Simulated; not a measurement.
# BeB₂: a line through a two-coordinate scan

One line of a two-coordinate grid on BeB₂ (P6/mmm, No. 191; 3 atoms in the cell): strain +e along x and -e along y is varied, at strain +e along z and -e/2 along x and y = 7.3 %.

Program: an electronic-structure code. Level of theory: DFT PBE+D3(BJ), scalar-relativistic, plane waves, PAW. These are calculated values, not measurements.

12 further runs of the same task are left out: 12 set aside as unsound or not needed.

## 1. The structure to begin with

Symmetry: P6/mmm, No. 191, hexagonal system. The conventional cell has a = 2.905 Å, b = 2.905 Å, c = 2.821 Å, α = 90.00°, β = 90.00°, γ = 120.00°. Be (site symmetry 6/mmm) has 12 B at 2.19 Å as nearest neighbours. B (site symmetry -6m2) is surrounded by 3 B at 1.68 Å and 6 Be at 2.19 Å.

As a file:

```
CELL_PARAMETERS angstrom
2.90512 0.00000 0.00000
-1.45256 2.51591 0.00000
0.00000 0.00000 2.82052
ATOMIC_POSITIONS crystal
Be 0.00000 0.00000 0.00000
B 0.33333 0.66667 0.50000
B 0.66667 0.33333 0.50000
```

It goes back to an entry of the Materials Project, which need not be the stable form.

It is the result of an earlier relaxation at this level (volume 6.87 Å³/atom; gap on the mesh: none (metal)).

## 2. The scan

The energy is mapped over two homogeneous strains (x along [1 0 0], y along [1 2 0], z along [0 0 1] of the conventional cell).

- strain +e along x and -e along y: 7 values from −11.0 to 11.0 %
- strain +e along z and -e/2 along x and y: 7 values from −11.0 to 11.0 %

Nothing else is relaxed (fractional coordinates fixed). Energies count from the relaxed crystal. Points are written as (first, second).

## 3. The run at (−11.0 %, 7.3 %)

input.yaml

```yaml
crystal:
  lattice:
    - [2.4790836473, 0.0, 0.0]
    - [-1.2395418237, 2.7004490027, 0.0]
    - [0.0, 0.0, 3.0272687106]
  atoms:
    - { symbol: Be, position: [0.0, 0.0, 0.0] }
    - { symbol: B, position: [0.3333333333, 0.6666666667, 0.5] }
    - { symbol: B, position: [0.6666666667, 0.3333333333, 0.5] }
basis:
  ecutwfc: 520.0
kpoints:
  mp_grid: { grid: [15, 15, 14] }
hamiltonian:
  xc: pbe
  dispersion: d3bj
scf:
  occupations: { method: gaussian, width: 0.15 }
output:
  forces: true
  stress: true
  eigenvalues: true
```

The run is started by

```sh
> dft run input.yaml --threads 1 --pin off --max-ram 2048MiB --backend cpu --events-out ev --progress --plain --runs-dir out
```

Standard output (excerpt; [...] marks lines left out):

```text
Warning: RAYON_NUM_THREADS=1 ignored (pool sized by the plan → 1); use --threads N
[...]
Pseudopotentials: kind: paw
Pseudopotential: Be, paw, valence charge 2, recommended cutoff 420 eV (normal), Be.paw
Pseudopotential: B, paw, valence charge 3, recommended cutoff 420 eV (normal), B.paw
Functional definition: PBE
[...]
Crystal: 3 atoms, lattice volume = 20.266 Å³
Basis set: ecut = 520 eV, 549 PW (Γ), exchange–correlation on 40×48×48 points (8 copies of the dense FFT grid, shifted against one another)
Bands: 8, of which v1, the nominal top of the filled ones, is band 4 counted from 1 (3 counted from 0)
Symmetry: 8 space group operations
Space group: Cmmm (ITA 65), of the structure as read, at distance tolerance 2.7e-5 Å
k-points: 512 of 3150
[...]
SCF iter   1: F=—  HF=-404.033947 eV  |F-HF|=—  |Δ(HF+E_count)|=         —  Δρ=3.86e-3  dr2=3.82e-3  ethr=1.77e-3  ⟨swp⟩=5.2  Hψ=30445  notcnv=0
[...]
SCF iter   6: F=-404.033119 eV  HF=-404.033119 eV  |F-HF|=1.34e-10  |Δ(HF+E_count)|=   5.02e-9  Δρ=9.01e-7  dr2=6.34e-11  ethr=1.75e-10  ⟨swp⟩=2.2  Hψ=14583  notcnv=0
[...]
SCF converged after 6 iterations
Free energy (F): -404.033119 eV
[...]
E sigma→0 (E₀):  -404.030039 eV
Entropy (-TS):   -0.006161 eV (-2.054 meV/atom)
Fermi energy:    10.321085 eV
[...]
--- Forces (eV/Å), atoms counted from 1 ---
  atom   1  Be     0.00000000     0.00000000     0.00000000
  atom   2  B     -0.00000000     4.30041157    -0.00000000
  atom   3  B      0.00000000    -4.30041157     0.00000000
[...]
--- Stress (GPa, compression-positive) ---
       76.355677       0.000000       0.000000
        0.000000      -6.534911       0.000000
        0.000000       0.000000      -8.158147
  P = ⅓ Tr σ = 20.5542 GPa (205.542 kbar)
--- Band table (eV; the first three rows and the last of 512) ---
  k-point 0: bands = ["-4.8542", "6.0295", "8.7821", "12.0619", "12.1512", "13.5998", "17.7652", "22.4704"]
[...]
```

Run time: 5.5 s. Hardware: 1 thread of Arm Neoverse V2, shared host; peak memory 0.39 GiB.

That is 334 meV/atom from the zero.

## 4. Grid point (−7.3 %, 7.3 %)

Changes to input.yaml since step 3:

```diff
@@ -2,4 +2,4 @@
   lattice:
-    - [2.4790836473, 0.0, 0.0]
-    - [-1.2395418237, 2.7004490027, 0.0]
+    - [2.5857015296, 0.0, 0.0]
+    - [-1.2928507648, 2.6081152081, 0.0]
     - [0.0, 0.0, 3.0272687106]
```

The run is started by

```sh
> dft run input.yaml --threads 1 --pin off --max-ram 2048MiB --backend cpu --events-out ev --progress --plain --runs-dir out
```

Standard output (excerpt; [...] marks lines left out):

```text
Warning: RAYON_NUM_THREADS=1 ignored (pool sized by the plan → 1); use --threads N
[...]
[... 4 set-up lines as earlier in the session ...]
[...]
Crystal: 3 atoms, lattice volume = 20.415 Å³
Basis set: ecut = 520 eV, 559 PW (Γ), exchange–correlation on 40×48×48 points (8 copies of the dense FFT grid, shifted against one another)
Bands: 8, of which v1, the nominal top of the filled ones, is band 4 counted from 1 (3 counted from 0)
[... 2 set-up lines as earlier in the session ...]
k-points: 512 of 3150
[...]
SCF iter   1: F=—  HF=-404.434316 eV  |F-HF|=—  |Δ(HF+E_count)|=         —  Δρ=4.04e-3  dr2=3.23e-3  ethr=1.77e-3  ⟨swp⟩=5.3  Hψ=30640  notcnv=0
[...]
SCF iter   6: F=-404.433510 eV  HF=-404.433510 eV  |F-HF|=7.26e-10  |Δ(HF+E_count)|=   5.19e-9  Δρ=1.79e-6  dr2=1.00e-9  ethr=5.27e-10  ⟨swp⟩=2.6  Hψ=16030  notcnv=0
[...]
SCF converged after 6 iterations
Free energy (F): -404.433510 eV
[...]
E sigma→0 (E₀):  -404.431014 eV
Entropy (-TS):   -0.004993 eV (-1.664 meV/atom)
Fermi energy:    9.962060 eV
[...]
--- Forces (eV/Å), atoms counted from 1 ---
  atom   1  Be     0.00000000     0.00000000     0.00000000
  atom   2  B      0.00000000     3.04096789     0.00000000
  atom   3  B      0.00000000    -3.04096789     0.00000000
[...]
--- Stress (GPa, compression-positive) ---
       65.341782       0.000000       0.000000
        0.000000      -1.016147       0.000000
        0.000000       0.000000     -15.402281
  P = ⅓ Tr σ = 16.3078 GPa (163.078 kbar)
--- Band table (eV; the first three rows and the last of 512) ---
  k-point 0: bands = ["-4.8332", "6.0632", "9.4891", "11.3382", "13.2318", "13.5117", "16.6416", "22.9207"]
[...]
```

It took 5.7 s on 1 thread of Arm Neoverse V2, shared host; peak memory 0.39 GiB.

Energy on the map's scale: 200 meV/atom.

## 5. The run at (−3.7 %, 7.3 %)

Changes to input.yaml since step 4:

```diff
@@ -2,4 +2,4 @@
   lattice:
-    - [2.5857015296, 0.0, 0.0]
-    - [-1.2928507648, 2.6081152081, 0.0]
+    - [2.6920289, 0.0, 0.0]
+    - [-1.34601445, 2.5160330042, 0.0]
     - [0.0, 0.0, 3.0272687106]
```

The run is started by

```sh
> dft run input.yaml --threads 1 --pin off --max-ram 2048MiB --backend cpu --events-out ev --progress --plain --runs-dir out
```

Standard output (excerpt; [...] marks lines left out):

```text
[...]
SCF converged after 6 iterations
Free energy (F): -404.714896 eV
[...]
E sigma→0 (E₀):  -404.712018 eV
Entropy (-TS):   -0.005756 eV (-1.919 meV/atom)
Fermi energy:    9.847350 eV
[...]
--- Forces (eV/Å), atoms counted from 1 ---
  atom   1  Be     0.00000000     0.00000000     0.00000000
  atom   2  B      0.00000000     1.49222626     0.00000000
  atom   3  B      0.00000000    -1.49222626     0.00000000
[...]
--- Stress (GPa, compression-positive) ---
       48.842279       0.000000       0.000000
        0.000000       8.721123       0.000000
        0.000000       0.000000     -18.055904
  P = ⅓ Tr σ = 13.1692 GPa (131.692 kbar)
--- Band table (eV; the first three rows and the last of 512) ---
  k-point 0: bands = ["-4.8333", "6.0787", "10.0363", "10.7840", "13.4520", "14.2437", "15.7360", "22.1751"]
[...]
```

Wall time 5.5 s (1 thread of Arm Neoverse V2, shared host); peak memory 0.39 GiB.

On the map this point reads 106 meV/atom.

## 6. Point (0.0 %, 7.3 %)

Changes to input.yaml since step 5:

```diff
@@ -2,4 +2,4 @@
   lattice:
-    - [2.6920289, 0.0, 0.0]
-    - [-1.34601445, 2.5160330042, 0.0]
+    - [2.7986467823, 0.0, 0.0]
+    - [-1.3993233911, 2.4236992097, 0.0]
     - [0.0, 0.0, 3.0272687106]
@@ -22 +22,5 @@
   eigenvalues: true
+  write_density: true
+  write_potential: true
+  elf: true
+  volumetric_format: npy
```

The run is started by

```sh
> dft run input.yaml --threads 1 --pin off --max-ram 2048MiB --backend cpu --events-out ev --progress --plain --runs-dir out
```

Standard output (excerpt; [...] marks lines left out):

```text
Warning: RAYON_NUM_THREADS=1 ignored (pool sized by the plan → 1); use --threads N
[...]
[... 4 set-up lines as earlier in the session ...]
[...]
Crystal: 3 atoms, lattice volume = 20.534 Å³
Basis set: ecut = 520 eV, 563 PW (Γ), exchange–correlation on 48×48×48 points (8 copies of the dense FFT grid, shifted against one another)
Bands: 8, of which v1, the nominal top of the filled ones, is band 4 counted from 1 (3 counted from 0)
Symmetry: 24 space group operations
Space group: P6/mmm (ITA 191), of the structure as read, at distance tolerance 2.7e-5 Å
k-points: 216 of 3150
[...]
SCF iter   1: F=—  HF=-404.824326 eV  |F-HF|=—  |Δ(HF+E_count)|=         —  Δρ=3.71e-3  dr2=2.98e-3  ethr=1.77e-3  ⟨swp⟩=5.2  Hψ=12873  notcnv=0
[...]
SCF iter   6: F=-404.823545 eV  HF=-404.823545 eV  |F-HF|=1.03e-11  |Δ(HF+E_count)|=   2.93e-9  Δρ=4.66e-7  dr2=1.38e-11  ethr=1.02e-10  ⟨swp⟩=4.8  Hψ=8361  notcnv=0
[...]
SCF converged after 6 iterations
Free energy (F): -404.823545 eV
[...]
E sigma→0 (E₀):  -404.821189 eV
Entropy (-TS):   -0.004712 eV (-1.571 meV/atom)
Fermi energy:    9.809641 eV
[...]
--- Forces (eV/Å), atoms counted from 1 ---
  atom   1  Be     0.00000000    -0.00000000     0.00000000
  atom   2  B      0.00000000    -0.00000000     0.00000000
  atom   3  B     -0.00000000     0.00000000     0.00000000
[...]
--- Stress (GPa, compression-positive) ---
       27.195201      -0.000000       0.000000
       -0.000000      27.195201       0.000000
        0.000000       0.000000     -18.618279
  P = ⅓ Tr σ = 11.9240 GPa (119.240 kbar)
--- Band table (eV; the first three rows and the last of 216) ---
  k-point 0: bands = ["-4.8375", "6.0822", "10.4072", "10.4072", "13.4300", "15.0334", "15.0334", "21.7940"]
[...]
```

Run time: 3.2 s. Hardware: 1 thread of Arm Neoverse V2, shared host; peak memory 0.32 GiB.

Density in a lattice plane of the grid's cell (edges 2.80 and 2.80 Å, at 0.500 of the third edge), which holds B.

Ten even steps from ' ' (0.16 e/Å³) to '@' (1.05 e/Å³):
```
      ....::==++**%%@@@@@@@@##**++--::....      
    ....::--++**##%%@@@@@@%%##++==--::....      
....::::--++**##%%%%@@%%%%##**++==--::....      
..::--==++****####**########**++==--::::........
----==++******++====++**####**++==----::::::::::
==++**######++--::::==++######**++====--------==
**##%%%%%%**==::::--++##%%%%##****++++======++++
%%%%@@@@%%**==--==++##%%@@@@%%####**********####
@@@@@@@@%%**++++**##@@@@@@@@@@%%%%##########%%%%
@@@@@@@@%%######%%@@@@@@@@@@@@@@%%######%%@@@@@@
@@%%%%##########%%%%@@@@@@@@@@##**++++**%%@@@@@@
%%####**********####%%@@@@%%##++==--==**%%@@@@%%
**++++======++++****##%%%%##++--::::==**%%%%%%##
====--------====++**######++==::::--++######**++
--::::::::::----==++**####**++====++******++==--
..........::::--==++**########**####****++==--::
..      ....::--==++**##%%%%@@%%%%##**++--::::..
        ....::--==++##%%@@@@@@%%##**++--::....  
        ....::--++**##@@@@@@@@%%**++==::....    
        ..::--==++##%%@@@@@@%%##++==--::..      
```
Columns run along the first of these edges and rows up along the second, over one cell in 24 and 20 even steps from the bottom left corner. Atoms in the plane (fractional): B at (0.33, 0.67), B at (0.67, 0.33).

ELF in the same plane.

Ten even steps from '0' (0.00) to '9' (0.91):
```
011245678999999876532111
122346677888887765432111
234556666666666665432222
455665433223345665543333
666654211001346676654445
777753100001357777665566
888752000013678887766678
998752000146899987656788
999752112468999875546789
999753335799999753335799
998764557899986421125799
988765678999864100025789
887666778887631000025788
766556677775310000135777
654445667664310011245666
433334556654332233456655
222223456666666666665543
111123456778888877664322
011123567899999987654211
001234678999999987643210
```
Columns run along the first of these edges and rows up along the second, over one cell in 24 and 20 even steps from the bottom left corner. Atoms in the plane (fractional): B at (0.33, 0.67), B at (0.67, 0.33).

Both are smooth fields of the valence electrons: close to the nuclei they are not physical.

The highest ELF values outside the cores: 0.91 on the B–B line, 0.8 Å from B.

Energy on the map's scale: 70 meV/atom.

(Continued in part 2 of 2.)
